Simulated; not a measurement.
**BaMg6Cd: energies, forces and stress near the listed structure**

How do energy, forces, pressure and gap of BaMg6Cd change under random distortions, further strains and shifts, swapped elements? Each case is one self-consistent run.

Method: DFT PBE, scalar-relativistic, plane waves, PAW.

## Step 1: Starting point

It takes space group Amm2 (No. 38, orthorhombic). The conventional cell has a = 5.170 Å, b = 7.063 Å, c = 12.117 Å, α = 90.00°, β = 90.00°, γ = 90.00°. Ba (site symmetry mm2) has 2 Cd at 3.41 Å and 10 Mg at 3.45 to 3.53 Å as nearest neighbours. Mg (site symmetry m) is surrounded by 8 Mg at 3.18 to 3.64 Å and 2 Cd at 3.21 Å and 2 Ba at 3.49 to 3.52 Å. Around Mg (site symmetry mm2) lie 10 Mg at 3.21 to 3.64 Å and 2 Ba at 3.53 Å. Around Mg (site symmetry m) lie 1 Cd at 3.08 Å and 7 Mg at 3.14 to 3.53 Å and 2 Ba at 3.45 Å. Mg (site symmetry mm2) has 10 Mg at 3.33 to 3.53 Å and 2 Cd at 3.54 Å as nearest neighbours. Cd (site symmetry mm2) is surrounded by 8 Mg at 3.08 to 3.54 Å and 2 Ba at 3.41 Å.

As a file:

```xyz
8
Lattice="5.1702 0.0000 0.0000 0.0000 3.5314 6.0584 0.0000 -3.5314 6.0584" Properties=species:S:1:pos:R:3 pbc="T T T"
Ba    0.0000    0.0000   10.0673
Mg    0.0000   -1.7133    7.0238
Mg    0.0000    1.7133    7.0238
Mg    0.0000    0.0000    4.1238
Mg    2.5851   -1.5709    5.1839
Mg    2.5851    1.5709    5.1839
Mg    2.5851    0.0000    2.0222
Cd    2.5851    0.0000    7.8385
```

The structure comes from the Materials Project (structure only).

## Step 2: The listed cell as it stands

Input file input.yaml:

```yaml
crystal:
  lattice:
    - [5.170153, 0.0, 0.0]
    - [0.0, 3.5313585, 6.058407]
    - [0.0, -3.5313585, 6.058407]
  atoms:
    - { symbol: Ba, position: [0.0, 0.830852, 0.830852] }
    - { symbol: Mg, position: [0.0, 0.337094, 0.822256] }
    - { symbol: Mg, position: [0.0, 0.822256, 0.337094] }
    - { symbol: Mg, position: [0.0, 0.340335, 0.340335] }
    - { symbol: Mg, position: [0.5, 0.205399, 0.650255] }
    - { symbol: Mg, position: [0.5, 0.650255, 0.205399] }
    - { symbol: Mg, position: [0.5, 0.166894, 0.166894] }
    - { symbol: Cd, position: [0.5, 0.646915, 0.646915] }
basis:
  ecutwfc: 420
kpoints:
  mp_grid: { grid: [8, 6, 6] }
hamiltonian:
  xc: pbe
scf:
  occupations: { method: gaussian, width: 0.1 }
output:
  forces: true
  stress: true
  eigenvalues: true
  populations: true
```

Run with:

```console
$ dft run input.yaml --threads 1 --pin off --max-ram 2560MiB --backend cpu --events-out ev --progress --plain --runs-dir out
```

What it wrote, cut to the lines that bear on the results:

```text
Warning: RAYON_NUM_THREADS=1 ignored (pool sized by the plan → 1); use --threads N
[...]
Pseudopotentials: kind: paw
Pseudopotential: Ba, paw, valence charge 10, recommended cutoff 420 eV (normal), Ba.paw
Pseudopotential: Mg, paw, valence charge 10, recommended cutoff 420 eV (normal), Mg.paw
Pseudopotential: Cd, paw, valence charge 20, recommended cutoff 420 eV (normal), Cd.paw
Functional definition: PBE
[...]
Crystal: 8 atoms, lattice volume = 221.225 Å³
Basis set: ecut = 420 eV, 4335 PW (Γ), exchange–correlation on 72×96×96 points (8 copies of the dense FFT grid, shifted against one another)
Bands: 54, of which v1, the nominal top of the filled ones, is band 45 counted from 1 (44 counted from 0)
Symmetry: 4 space group operations
Space group: Amm2 (ITA 38), of the structure as read, at distance tolerance 6.0e-5 Å
k-points: 65 of 288 (time reversal used)
[...]
SCF iter   1: F=—  HF=-25746.460982 eV  |F-HF|=—  |Δ(HF+E_count)|=         —  Δρ=1.31e-3  dr2=8.49e-3  ethr=1.77e-3  ⟨swp⟩=9.7  Hψ=15569  notcnv=0
[...]
SCF iter   7: F=-25746.460677 eV  HF=-25746.460677 eV  |F-HF|=6.84e-8  |Δ(HF+E_count)|=   1.21e-7  Δρ=3.61e-6  dr2=9.08e-8  ethr=1.11e-10  ⟨swp⟩=9.7  Hψ=16242  notcnv=0
[...]
SCF converged after 7 iterations
Free energy (F): -25746.460677 eV
[...]
E sigma→0 (E₀):  -25746.450832 eV
Entropy (-TS):   -0.019690 eV (-2.461 meV/atom)
Fermi energy:    6.401951 eV
[...]
--- Forces (eV/Å), atoms counted from 1 ---
  atom   1  Ba     0.00000000     0.00000000    -0.03155038
  atom   2  Mg     0.00000000     0.01400981    -0.00101554
  atom   3  Mg     0.00000000    -0.01400981    -0.00101554
  atom   4  Mg     0.00000000     0.00000000     0.01212182
  atom   5  Mg    -0.00000000     0.03677732     0.03578434
  atom   6  Mg     0.00000000    -0.03677732     0.03578434
  atom   7  Mg     0.00000000     0.00000000     0.01144472
  atom   8  Cd     0.00000000     0.00000000    -0.06148627
[...]
--- Stress (GPa, compression-positive) ---
        0.262074       0.000000       0.000000
        0.000000      -0.138052       0.000000
        0.000000       0.000000      -0.026883
  P = ⅓ Tr σ = 0.0324 GPa (0.324 kbar)
--- Band table (eV; the first three rows and the last of 65) ---
[...]
--- Löwdin populations: 8 sites ---
  site symbol       q [e]
     0     Ba      9.1136
     1     Mg      9.5165
     2     Mg      9.5165
     3     Mg      9.5402
     4     Mg      9.5241
     5     Mg      9.5241
     6     Mg      9.4643
     7     Cd     19.6553
  spilling = 0.046060 (of n_electrons = 90.000000)
```

Wall time 81 s (1 thread of Arm Neoverse V1, shared host); peak memory 0.75 GiB.

Site by site:

| atom | Löwdin electrons |
| --- | --- |
| Ba1 | 9.11 |
| Mg2 | 9.52 |
| Mg3 | 9.52 |
| Mg4 | 9.54 |
| Mg5 | 9.52 |
| Mg6 | 9.52 |
| Mg7 | 9.46 |
| Cd8 | 19.66 |

The Löwdin counts miss 4.15 of the 90 electrons, which the atomic orbitals do not span, so they are no charges.

## Step 3: Changing settings: symmetry.detect false, occupations.method cold, occupations.width 0.025

input.yaml, as its differences from that of step 2:

```diff
@@ -14,2 +14,3 @@
     - { symbol: Cd, position: [0.5, 0.646915, 0.646915] }
+  symmetry: { detect: false }
 basis:
@@ -21,7 +22,6 @@
 scf:
-  occupations: { method: gaussian, width: 0.1 }
+  occupations: { method: cold, width: 0.025 }
 output:
   forces: true
+  eigenvalues: true
   stress: true
-  eigenvalues: true
-  populations: true
```

Run with:

```console
$ dft run input.yaml --threads 1 --pin off --max-ram 2560MiB --backend cpu --events-out ev --progress --plain --runs-dir out
```

What it wrote, cut to the lines that bear on the results:

```text
Warning: RAYON_NUM_THREADS=1 ignored (pool sized by the plan → 1); use --threads N
[...]
Pseudopotentials: kind: paw
Pseudopotential: Ba, paw, valence charge 10, recommended cutoff 420 eV (normal), Ba.paw
Pseudopotential: Mg, paw, valence charge 10, recommended cutoff 420 eV (normal), Mg.paw
Pseudopotential: Cd, paw, valence charge 20, recommended cutoff 420 eV (normal), Cd.paw
Functional definition: PBE
[...]
Crystal: 8 atoms, lattice volume = 221.225 Å³
Basis set: ecut = 420 eV, 4335 PW (Γ), exchange–correlation on 72×96×96 points (8 copies of the dense FFT grid, shifted against one another)
Bands: 54, of which v1, the nominal top of the filled ones, is band 45 counted from 1 (44 counted from 0)
Symmetry: 1 space group operations
k-points: 148 of 288 (time reversal used)
[...]
Free energy (F): -25746.452082 eV
[...]
E sigma→0 (E₀):  -25746.452343 eV
Entropy (-TS):   0.000785 eV (0.098 meV/atom)
Fermi energy:    6.385193 eV
[...]
--- Forces (eV/Å), atoms counted from 1 ---
  atom   1  Ba     0.00000005    -0.00000000    -0.03369490
  atom   2  Mg     0.00000001     0.01542527    -0.00241823
  atom   3  Mg     0.00000001    -0.01542526    -0.00241821
  atom   4  Mg     0.00000001    -0.00000002     0.01392211
  atom   5  Mg    -0.00000000     0.03343487     0.03106300
  atom   6  Mg     0.00000001    -0.03343485     0.03106297
  atom   7  Mg    -0.00000001     0.00000002     0.01509941
  atom   8  Cd     0.00000009    -0.00000001    -0.05263109
[...]
--- Stress (GPa, compression-positive) ---
        0.266712      -0.000000      -0.000000
       -0.000000      -0.194015      -0.000000
       -0.000000      -0.000000      -0.009298
  P = ⅓ Tr σ = 0.0211 GPa (0.211 kbar)
--- Band table (eV; the first three rows and the last of 148) ---
[...]
```

It took 2.3 min on 1 thread of Arm Neoverse V1, shared host; peak memory 1.2 GiB.

| run | ending | energy change | pressure (GPa) | gap (eV) | force (eV/Å) | cycles | time |
| --- | --- | --- | --- | --- | --- | --- | --- |
| step 2 | converged | 0 | 0.0 | 0.00 | 0.06 | 7 | 81 s |
| variant | converged | -0.2 meV/atom (σ→0) | 0.0 | 0.00 | 0.05 | 7 | 2.3 min |

Changing the use of symmetry and smearing hardly moves the energy: -0.2 meV/atom. Cost: 2.3 min against 81 s.

## Step 4: Substitution of an element, cell strained: Ba → Be, first probe

Against the listed cell: Be takes all sites of Ba, and lengths are scaled by 0.941 as a first guess of the size; strain xx, yy, zz, yz, xz, xy = +2.4, +5.2, +5.7, +0.0, +0.0, +0.0 %; atoms moved by 0.10 Å root mean square, at most 0.21 Å.

Input file input.yaml:

```yaml
crystal:
  lattice:
    - [4.9822390052, 0.0, 0.0]
    - [0.0, 3.4947315896, 6.0227560551]
    - [0.0, -3.4947315896, 6.0227560551]
  atoms:
    - { symbol: Be, position: [0.0, 0.825359827, 0.825359827] }
    - { symbol: Mg, position: [0.0, 0.3406532742, 0.8188192412] }
    - { symbol: Mg, position: [0.0, 0.8188192412, 0.3406532742] }
    - { symbol: Mg, position: [0.0, 0.3495106362, 0.3495106362] }
    - { symbol: Mg, position: [0.5, 0.2111402747, 0.65970549] }
    - { symbol: Mg, position: [0.5, 0.65970549, 0.2111402747] }
    - { symbol: Mg, position: [0.5, 0.1652700185, 0.1652700185] }
    - { symbol: Cd, position: [0.5, 0.6295412381, 0.6295412381] }
basis:
  ecutwfc: 420
kpoints:
  mp_grid: { grid: [4, 4, 4] }
hamiltonian:
  xc: pbe
scf:
  occupations: { method: gaussian, width: 0.1 }
output:
  forces: true
  stress: true
  eigenvalues: true
```

Run with:

```console
$ dft run input.yaml --threads 1 --pin off --max-ram 2560MiB --backend cpu --events-out ev --progress --plain --runs-dir out
```

What it wrote, cut to the lines that bear on the results:

```text
Warning: RAYON_NUM_THREADS=1 ignored (pool sized by the plan → 1); use --threads N
[...]
Pseudopotentials: kind: paw
Pseudopotential: Be, paw, valence charge 2, recommended cutoff 420 eV (normal), Be.paw
Pseudopotential: Mg, paw, valence charge 10, recommended cutoff 420 eV (normal), Mg.paw
Pseudopotential: Cd, paw, valence charge 20, recommended cutoff 420 eV (normal), Cd.paw
Functional definition: PBE
[...]
Crystal: 8 atoms, lattice volume = 209.731 Å³
Basis set: ecut = 420 eV, 4103 PW (Γ), exchange–correlation on 72×96×96 points (8 copies of the dense FFT grid, shifted against one another)
Bands: 50, of which v1, the nominal top of the filled ones, is band 41 counted from 1 (40 counted from 0)
Symmetry: 4 space group operations
Space group: Amm2 (ITA 38), of the structure as read, at distance tolerance 5.9e-5 Å
k-points: 21 of 64 (time reversal used)
[...]
SCF converged after 7 iterations
Free energy (F): -19886.963284 eV
[...]
E sigma→0 (E₀):  -19886.946545 eV
Entropy (-TS):   -0.033479 eV (-4.185 meV/atom)
Fermi energy:    5.018414 eV
[...]
--- Forces (eV/Å), atoms counted from 1 ---
  atom   1  Be     0.00000000     0.00000000     0.09262152
  atom   2  Mg     0.00000000    -0.22351642     0.35953350
  atom   3  Mg     0.00000000     0.22351642     0.35953350
  atom   4  Mg    -0.00000000     0.00000000    -0.48190367
  atom   5  Mg    -0.00000000    -0.76689659    -0.80264908
  atom   6  Mg    -0.00000000     0.76689659    -0.80264908
  atom   7  Mg     0.00000000     0.00000000     0.17971028
  atom   8  Cd     0.00000000     0.00000000     1.09568425
[...]
--- Stress (GPa, compression-positive) ---
       -1.663900      -0.000000      -0.000000
       -0.000000      -5.504450      -0.000000
       -0.000000      -0.000000      -4.598597
  P = ⅓ Tr σ = -3.9223 GPa (-39.223 kbar)
--- Band table (eV; the first three rows and the last of 21) ---
[...]
```

Run time: 16 s. Hardware: 1 thread of Arm Neoverse V1, shared host; peak memory 0.46 GiB.

(Continued in part 2 of 2.)
